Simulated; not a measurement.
# AgBr: stress in a strained cell

Aim: deform AgBr (equal xx and yy strain of +1 %) and compute stress, forces and field gradients with LAPW, PAW and all-electron datasets made for the crystal.

Method: DFT LDA, scalar-relativistic.

**1. The structure to begin with**

It takes space group Fm-3m (No. 225, cubic). The conventional cell has a = 5.772 Å, b = 5.772 Å, c = 5.772 Å, α = 90.00°, β = 90.00°, γ = 90.00°. Around Ag (site symmetry m-3m) lie 6 Br at 2.89 Å. Br (site symmetry m-3m) is surrounded by 6 Ag at 2.89 Å.

Structure file:

```cif
data_structure
_symmetry_space_group_name_H-M 'P 1'
_symmetry_Int_Tables_number 1
_cell_length_a 4.0815
_cell_length_b 4.0815
_cell_length_c 4.0815
_cell_angle_alpha 60.000
_cell_angle_beta 60.000
_cell_angle_gamma 60.000
_cell_volume 48.08
loop_
_atom_site_label
_atom_site_type_symbol
_atom_site_fract_x
_atom_site_fract_y
_atom_site_fract_z
_atom_site_occupancy
Ag1 Ag 0.50000 0.50000 0.50000 1
Br1 Br 0.00000 0.00000 0.00000 1
```

Atoms are numbered in the order of the input: Ag1, Br2.

**2. The deformed structure**

Space group Fm-3m before, I4/mmm after.

**3. All-electron LAPW**

The input, input.yaml:

```yaml
crystal:
  lattice:
    - [0.0, 2.9149105, 2.88605]
    - [2.9149105, 0.0, 2.88605]
    - [2.9149105, 2.9149105, 0.0]
  atoms:
    - { symbol: Ag, position: [0.5, 0.5, 0.5] }
    - { symbol: Br, position: [0.0, 0.0, 0.0] }
kpoints:
  mp_grid: { grid: [7, 7, 7] }
  band_path:
    path:
      - [0.0, 0.0, 0.0]
      - [0.0, 0.5, 0.5]
      - [0.25, 0.75, 0.5]
      - [0.0, 0.5, 0.0]
      - [0.0, 0.0, 0.0]
      - [0.5, 0.5, 0.0]
      - [0.3775125, 0.6224875, 0.0]
      - [-0.3775125, 0.3775125, 0.0]
      - [0.0, 0.0, 0.0]
    npoints: 5
scf:
  occupations: { method: fermi_dirac, width: 0.03 }
hamiltonian:
  xc: lda
  pseudopotentials: { kind: all_electron, lapw: { basis_error: 0.0005 } }
output:
  forces: true
  stress: true
  eigenvalues: true
```

Command:

```
dft run input.yaml --threads 1 --pin off --max-ram 3072MiB --backend cpu --events-out ev --progress --plain --runs-dir out
```

The program printed (excerpt; [...] marks lines left out):

```text
LAPW: plane waves up to 7.753 Å⁻¹, error target 5.0e-4 eV per atom; small_component_spin mean_spin; Br in spheres of 1.364 Å, 25 of its electrons in bands, Dirac shells []; Ag in spheres of 1.522 Å, 19 of its electrons in bands, Dirac shells []
[...]
Pseudopotentials: kind: all_electron
Pseudopotential: Ag, LAPW, valence charge 19, Koelling and Harmon's equation, gaussian nucleus
Pseudopotential: Br, LAPW, valence charge 25, Koelling and Harmon's equation, gaussian nucleus
Functional definition: SPW92
[...]
Crystal: 2 atoms, lattice volume = 49.044 Å³
Basis set: ecut = 229.03522776435946 eV, 379 PW (Γ), exchange–correlation at level 2
Bands: 27, of which v1, the nominal top of the filled ones, is band 22 counted from 1 (21 counted from 0)
Symmetry: 16 space group operations
Space group: I4/mmm (ITA 139), of the structure as read, at distance tolerance 3.7e-5 Å
k-points: 40 of 343
[...]
SCF iter   1: F=—  HF=-215360.466652 eV  |F-HF|=—  |Δ(HF+E_count)|=         —  Δρ=1.35e-2  dr2=1.89e-1  ethr=4.29e-4  ⟨swp⟩=2.7  Hψ=6920  notcnv=0
[...]
SCF iter   7: F=-215360.351283 eV  HF=-215360.351283 eV  |F-HF|=8.44e-10  |Δ(HF+E_count)|=   1.29e-8  Δρ=3.17e-6  dr2=3.20e-9  ethr=6.64e-10  ⟨swp⟩=2.0  Hψ=3121  notcnv=0
[...]
NSCF: frozen V_eff on 41 k-points
SCF converged after 7 iterations
Free energy (F): -215360.351283 eV
[...]
E sigma→0 (E₀):  -215360.351278 eV
Entropy (-TS):   -0.000010 eV (-0.005 meV/atom)
Fermi energy:    9.290293 eV
[...]
--- Forces (eV/Å), atoms counted from 1 ---
  atom   1  Ag    -0.00000000     0.00000000     0.00000000
  atom   2  Br     0.00000000     0.00000000    -0.00000000
[...]
--- Stress (GPa, compression-positive) ---
       -5.518328       0.000000       0.000000
        0.000000      -5.518328      -0.000000
        0.000000      -0.000000      -5.435517
  P = ⅓ Tr σ = -5.4907 GPa (-54.907 kbar)
--- Band table (eV; the first three rows and the last of 40) ---
  k-point 0: bands = ["-221.7481", "-157.7618", "-157.7571", "-157.7571", "-80.7663", "-51.6179", "-51.6160", "-51.6160", "-51.6131", "-51.6124", "-44.3633", "-44.3616", "-44.3616", "-5.8373", "6.3644", "6.3644", "6.3661", "6.3727", "6.3865", "7.2455", "7.2836", "7.2836", "9.4608", [...]
[...]
```

It took 9.1 s on 1 thread of Intel Xeon Platinum 8488C (Sapphire Rapids), shared host; peak memory 0.35 GiB.

Read from it: pressure -5.49 GPa; gap 0.36 eV, indirect from N to Γ.

**4. Frozen-core PAW**

The input, input.yaml:

```yaml
crystal:
  lattice:
    - [0.0, 2.9149105, 2.88605]
    - [2.9149105, 0.0, 2.88605]
    - [2.9149105, 2.9149105, 0.0]
  atoms:
    - { symbol: Ag, position: [0.5, 0.5, 0.5] }
    - { symbol: Br, position: [0.0, 0.0, 0.0] }
kpoints:
  mp_grid: { grid: [7, 7, 7] }
scf:
  occupations: { method: fermi_dirac, width: 0.03 }
hamiltonian:
  xc: lda
  pseudopotentials: { kind: paw }
output:
  forces: true
  stress: true
  eigenvalues: true
  efg: { contact_densities: true }
```

Command:

```
dft run input.yaml --threads 1 --pin off --max-ram 3072MiB --backend cpu --events-out ev --progress --plain --runs-dir out
```

The program printed (excerpt; [...] marks lines left out):

```text
Ag: output.efg is read without spin–orbit coupling, which moves field gradients at and beside such atoms by some per cent and up to a factor of two; PAW files take it under magnetization.noncollinear and magnetization.spin_orbit
[...]
Pseudopotentials: kind: paw
Pseudopotential: Ag, paw, valence charge 19, recommended cutoff 420 eV (normal)
Pseudopotential: Br, paw, valence charge 7, recommended cutoff 420 eV (normal)
[... 1 set-up line as earlier in the session ...]
[...]
Crystal: 2 atoms, lattice volume = 49.044 Å³
Basis set: ecut = 420 eV, 941 PW (Γ)
Bands: 17, of which v1, the nominal top of the filled ones, is band 13 counted from 1 (12 counted from 0)
[... 2 set-up lines as earlier in the session ...]
k-points: 40 of 343
[...]
  atom   1  Ag     0.00000000     0.00000000     0.00000000
  atom   2  Br    -0.00000000     0.00000000    -0.00000000
[...]
--- Stress (GPa, compression-positive) ---
       -5.523998       0.000000       0.000000
        0.000000      -5.523998       0.000000
        0.000000       0.000000      -5.441888
  P = ⅓ Tr σ = -5.4966 GPa (-54.966 kbar)
--- PAW observables at the nuclei: V_zz in 10²¹ V/m², potentials from the cell's mean, atoms counted from 1 ---
  atom   1  Ag V_zz =    -0.399782   η = 0.0000   by run symmetry: allowed
            electrostatic potential = -7475.440331 V   contact ρ = 944488.838729 e/Å³
  atom   2  Br V_zz =    +1.091112   η = 0.0000   by run symmetry: allowed
            electrostatic potential = -4909.567975 V   contact ρ = 291871.948652 e/Å³
--- Band table (eV; the first three rows and the last of 40) ---
  k-point 0: bands = ["-82.5905", "-46.1804", "-46.1785", "-46.1785", "-7.6372", "4.5661", "4.5661", "4.5677", "4.5744", "4.5883", "5.4461", "5.4842", "5.4842", "7.6610", "17.1194", "17.1194", "17.1505"]
[...]
```

Run time: 2.4 s. Hardware: 1 thread of Intel Xeon Platinum 8488C (Sapphire Rapids), shared host; peak memory 0.4 GiB.

Result: pressure -5.50 GPa; gap on the k mesh 0.43 eV (an odd mesh misses the zone boundary); Vzz Ag1 -0.40 (η = 0.00), Br2 1.09 (η = 0.00) (10²¹ V/m²).

**5. All-electron PAW on datasets made for the crystal**

input.yaml, as its differences from that of step 4:

```diff
@@ -14,3 +14,3 @@
   xc: lda
-  pseudopotentials: { kind: paw }
+  pseudopotentials: { kind: all_electron, datasets: crystal }
 output:
```

Command:

```
dft run input.yaml --threads 1 --pin off --max-ram 3072MiB --backend cpu --events-out ev --progress --plain --runs-dir out
```

The program printed (excerpt; [...] marks lines left out):

```text
[...]
Ag: output.efg is read without spin–orbit coupling, which moves field gradients at and beside such atoms by some per cent and up to a factor of two; PAW files take it under magnetization.noncollinear and magnetization.spin_orbit
[...]
[... 1 set-up line as earlier in the session ...]
Pseudopotential: Ag, paw, valence charge 19, recommended cutoff 240 eV (normal), Koelling and Harmon's equation, gaussian nucleus
Pseudopotential: Br, paw, valence charge 7, recommended cutoff 240 eV (normal), Koelling and Harmon's equation, gaussian nucleus
[... 1 set-up line as earlier in the session ...]
[...]
Crystal: 2 atoms, lattice volume = 49.044 Å³
Basis set: ecut = 240 eV, 411 PW (Γ)
Bands: 13, of which v1, the nominal top of the filled ones, is band 9 counted from 1 (8 counted from 0)
[... 2 set-up lines as earlier in the session ...]
[...]
  atom   1  Ag     0.00000000     0.00000000     0.00000000
  atom   2  Br    -0.00000000     0.00000000     0.00000000
[...]
--- Stress (GPa, compression-positive) ---
       -5.517204       0.000000       0.000000
        0.000000      -5.517204      -0.000000
        0.000000      -0.000000      -5.434169
  P = ⅓ Tr σ = -5.4895 GPa (-54.895 kbar)
  It holds what live shells' own plane waves past their cutoff add
--- PAW observables at the nuclei: V_zz in 10²¹ V/m², potentials from the cell's mean, atoms counted from 1 ---
  atom   1  Ag V_zz =    -0.399830   η = 0.0000   by run symmetry: allowed
            electrostatic potential = -7471.276393 V   contact ρ = 944469.868871 e/Å³
  atom   2  Br V_zz =    +1.096526   η = 0.0000   by run symmetry: allowed
            electrostatic potential = -4905.575117 V   contact ρ = 291940.722694 e/Å³
--- Band table (eV; the first three rows and the last of 40) ---
  k-point 0: bands = ["-5.8374", "6.3646", "6.3646", "6.3660", "6.3728", "6.3868", "7.2455", "7.2835", "7.2835", "9.4608", "18.9219"]
[...]
```

It took 4.5 s on 1 thread of Intel Xeon Platinum 8488C (Sapphire Rapids), shared host; peak memory 0.5 GiB.

Read from it: pressure -5.49 GPa; gap on the k mesh 0.43 eV (an odd mesh misses the zone boundary); Vzz Ag1 -0.40 (η = 0.00), Br2 1.10 (η = 0.00) (10²¹ V/m²).

**6. Side by side**

Stress (GPa, compression positive):

```csv
method,xx,yy,zz,yz,xz,xy
LAPW,-5.52,-5.52,-5.44,0.00,0.00,0.00
PAW,-5.52,-5.52,-5.44,0.00,0.00,0.00
crystal datasets,-5.52,-5.52,-5.43,0.00,0.00,0.00
```

| method | pressure (GPa) | gap on the k mesh (eV) | Vzz Ag1 (10²¹ V/m²) | Vzz Br2 (10²¹ V/m²) | SCF cycles, all passes |
| --- | --- | --- | --- | --- | --- |
| LAPW | -5.49 | 0.43 | – | – | 7 |
| PAW | -5.50 | 0.43 | -0.40 | 1.09 | 6 |
| crystal datasets | -5.49 | 0.43 | -0.40 | 1.10 | 8 |

**7. Outcome**

```
                                 quantity                                              value
                                 pressure  LAPW -5.49, PAW -5.50, crystal datasets -5.49 GPa
largest shear or deviatoric stress (LAPW)                                           0.06 GPa
```

What this shows: The largest part of the stress beyond the pressure is 0.06 GPa in size, in the zz component; the atoms are carried along and not relaxed. No run of the undeformed cell stands beside it, so the pressure holds what the given cell had before the change. PAW: stress within 0.01 GPa of LAPW. Crystal datasets: stress within 0.01 GPa of LAPW.
